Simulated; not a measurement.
# B3O5: a trial structure relaxed

Where does this trial cell of B3O5 go when cell and atoms are let free?

Computed with an electronic-structure code (DFT PBE, scalar-relativistic, plane waves, PAW, unless a step's input says otherwise).

## 1. The starting structure

It takes space group P4/mmm (No. 123, tetragonal). The conventional cell has a = 3.223 Å, b = 3.223 Å, c = 6.889 Å, α = 90.00°, β = 90.00°, γ = 90.00°. B (site symmetry 4/mmm) is surrounded by 4 B at 2.28 Å and 8 O at 2.36 Å. Around B (site symmetry 4/mmm) lie 12 O at 2.28 to 2.36 Å. O (site symmetry 2mm) is surrounded by 6 O at 2.28 to 2.36 Å and 6 B at 2.36 Å. O (site symmetry 4/mmm) is surrounded by 4 B at 2.28 Å and 8 O at 2.36 Å.

As a file:

```cif
data_structure
_symmetry_space_group_name_H-M 'P4/mmm'
_symmetry_Int_Tables_number 123
_cell_length_a 3.2229
_cell_length_b 3.2229
_cell_length_c 6.8886
_cell_angle_alpha 90.000
_cell_angle_beta 90.000
_cell_angle_gamma 90.000
_cell_volume 71.55
loop_
_atom_site_label
_atom_site_type_symbol
_atom_site_symmetry_multiplicity
_atom_site_Wyckoff_symbol
_atom_site_fract_x
_atom_site_fract_y
_atom_site_fract_z
_atom_site_occupancy
B1 B 1 b 0.00000 0.00000 0.50000 1
B2 B 1 c 0.50000 0.50000 0.00000 1
B3 B 1 d 0.50000 0.50000 0.50000 1
O1 O 4 i 0.00000 0.50000 0.25049 1
O2 O 1 a 0.00000 0.00000 0.00000 1
```

The cell is invented: species swapped into a database cell of Ti3Al5 (P4/mmm, No. 123), with B on the Ti sites and O on the Al sites. The dimensions are guesses.

## 2. The guess as it stands, on a coarse mesh

Input file input.yaml:

```yaml
crystal:
  lattice:
    - [3.22289475, 0.0, 0.0]
    - [0.0, 3.22289475, 0.0]
    - [0.0, 0.0, 6.88864185]
  atoms:
    - { symbol: B, position: [0.0, 0.0, 0.5] }
    - { symbol: B, position: [0.5, 0.5, 0.0] }
    - { symbol: B, position: [0.5, 0.5, 0.5] }
    - { symbol: O, position: [0.0, 0.5, 0.25048798] }
    - { symbol: O, position: [0.0, 0.5, 0.74951202] }
    - { symbol: O, position: [0.5, 0.0, 0.25048798] }
    - { symbol: O, position: [0.5, 0.0, 0.74951202] }
    - { symbol: O, position: [0.0, 0.0, 0.0] }
basis:
  ecutwfc: 420
kpoints:
  mp_grid: { grid: [6, 6, 4] }
hamiltonian:
  xc: pbe
scf:
  occupations: { method: gaussian, width: 0.1 }
  lower_state_search: "off"
output:
  forces: true
  stress: true
  eigenvalues: true
```

On the command line:

```sh
> dft run input.yaml --threads 1 --pin off --max-ram 2048MiB --backend cpu --events-out ev --progress --plain --runs-dir out
```

Log (excerpt; [...] marks lines left out):

```text
[...]
SCF converged after 7 iterations
Free energy (F): -3275.815435 eV
[...]
E sigma→0 (E₀):  -3275.795615 eV
Entropy (-TS):   -0.039642 eV (-4.955 meV/atom)
Fermi energy:    5.635364 eV
[...]
--- Forces (eV/Å), atoms counted from 1 ---
  atom   1  B     -0.00000000     0.00000000     0.00000000
  atom   2  B      0.00000000    -0.00000000     0.00000000
  atom   3  B      0.00000000    -0.00000000     0.00000000
  atom   4  O     -0.00000000     0.00000000     1.20644882
  atom   5  O      0.00000000     0.00000000    -1.20644882
  atom   6  O      0.00000000     0.00000000     1.20644882
  atom   7  O      0.00000000     0.00000000    -1.20644882
  atom   8  O      0.00000000     0.00000000     0.00000000
[...]
--- Stress (GPa, compression-positive) ---
      -20.658921       0.000000       0.000000
        0.000000     -20.658921       0.000000
        0.000000       0.000000     -17.532487
  P = ⅓ Tr σ = -19.6168 GPa (-196.168 kbar)
--- Band table (eV; the first three rows and the last of 30) ---
  k-point 0: bands = ["-14.1744", "-13.3997", "-11.1514", "-10.0894", "-10.0046", "-3.6921", "0.0754", "0.6508", "0.6508", "1.7699", "1.7941", "1.7941", "3.4530", "3.4530", "3.6222", "4.3437", "4.7744", "5.6518", "5.6518", "5.8391", "5.8391", "6.5583", "6.5583", "6.7856", "7.5367", [...]
[...]
```

It took 4.5 s on 1 thread of Arm Neoverse N1, shared host; peak memory 0.32 GiB.

From the probe: pressure -19.6 GPa, largest force 1.21 eV/Å, gap on this mesh none (metal). A guess like this is first relaxed loosely on the coarse mesh.

## 3. Spin check on a coarse mesh

Input file input.yaml:

```yaml
crystal:
  lattice:
    - [3.22289475, 0.0, 0.0]
    - [0.0, 3.22289475, 0.0]
    - [0.0, 0.0, 6.88864185]
  atoms:
    - { symbol: B, position: [0.0, 0.0, 0.5] }
    - { symbol: B, position: [0.5, 0.5, 0.0] }
    - { symbol: B, position: [0.5, 0.5, 0.5] }
    - { symbol: O, position: [0.0, 0.5, 0.25048798], spin: 1.0 }
    - { symbol: O, position: [0.0, 0.5, 0.74951202], spin: 1.0 }
    - { symbol: O, position: [0.5, 0.0, 0.25048798], spin: 1.0 }
    - { symbol: O, position: [0.5, 0.0, 0.74951202], spin: 1.0 }
    - { symbol: O, position: [0.0, 0.0, 0.0], spin: 1.0 }
basis:
  ecutwfc: 420
kpoints:
  mp_grid: { grid: [6, 6, 4] }
hamiltonian:
  xc: pbe
scf:
  occupations: { method: gaussian, width: 0.1 }
  lower_state_search: "off"
output:
  forces: true
  stress: true
  eigenvalues: true
  populations: true
magnetization:
  spin_polarized: true
```

On the command line:

```sh
> dft run input.yaml --threads 1 --pin off --max-ram 2048MiB --backend cpu --events-out ev --progress --plain --runs-dir out
```

Log (excerpt; [...] marks lines left out):

```text
[...]
SCF converged after 21 iterations
Magnetization: 5.1278 μB (22.0639 up, 16.9361 down)
Absolute magnetization: 5.5267 μB (∫|ρ↑−ρ↓|, with the PAW one-centre terms)
Spin contamination: 0.1175 ħ² per cell (⟨S²⟩ above its minimum at these occupations)
[...]
Free energy (F): -3276.299246 eV
[...]
E sigma→0 (E₀):  -3276.290717 eV
Entropy (-TS):   -0.017058 eV (-2.132 meV/atom)
Fermi energy:    5.558296 eV
[...]
  P = ⅓ Tr σ = -12.8199 GPa (-128.199 kbar)
--- Band table (eV; the first three rows and the last of 60) ---
[...]
--- Löwdin populations: 8 sites ---
  site symbol       q [e]    m [muB]
     0      B      2.7361     0.0003
     1      B      2.5211    -0.1969
     2      B      2.7372     0.0344
     3      O      6.1722     1.1019
     4      O      6.1722     1.1019
     5      O      6.1722     1.1019
     6      O      6.1722     1.1019
     7      O      6.1792     0.8940
  spilling = 0.003528 (of n_electrons = 39.000000)
```

It took 24 s on 1 thread of Arm Neoverse N1, shared host; peak memory 0.37 GiB.

Per atom:

```csv
atom,moment in the atom's sphere (μB),Löwdin electrons
B1,0.04,2.74
B2,-0.11,2.52
B3,0.05,2.74
O4,1.06,6.17
O5,1.06,6.17
O6,1.06,6.17
O7,1.06,6.17
O8,0.84,6.18
```

The same cell is solved with trial moments on O. The largest site moment that stays is 1.06 μB and the cell's total 5.13 μB. 

(Part 1 of 3 ends here.)
